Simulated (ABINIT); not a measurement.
HfB:

```xyz
2
Lattice="0.0000 2.3100 2.3100 2.3100 0.0000 2.3100 2.3100 2.3100 0.0000" Properties=species:S:1:pos:R:3 pbc="T T T"
Hf    2.3100    2.3100    2.3100
B     0.0000    0.0000    0.0000
```

Base run:

| Item | Value |
| --- | --- |
| Program | ABINIT 10.8.3 (patched build) |
| Functional | PBE |
| Potentials or basis | JTH PAW PBE v2.0 |
| Cutoff | 517 eV |
| k mesh | 10 × 10 × 10 |
| Occupations | fermi-dirac, width 0.05 eV |
| Spin | spin-orbit coupling, no magnetisation |

Its results: band gap on the k mesh none (metal or under the smearing width); pressure 30.2 GPa.

Question: The run is repeated on the same cell with these changes: spin from spin-orbit coupling, no magnetisation to no spin polarisation. What comes out?

Answer: Band gap on the k mesh none (metal or under the smearing width); pressure 30.8 GPa.

Caveats: the pressure on the cell as given is tens of GPa; spin-orbit coupling is left out, which moves the levels of the heavy elements (some runs).

Wall time of the runs with 2 atoms in the input: PBE band structure, 33 s; PBE band structure with spin-orbit coupling, 2.5 min. They ran on one thread of Arm Neoverse V1. Launch command: `abinit run.abi > log 2>&1`. This isn't a like-for-like benchmark. The hosts were shared with other jobs, which can slow a run.
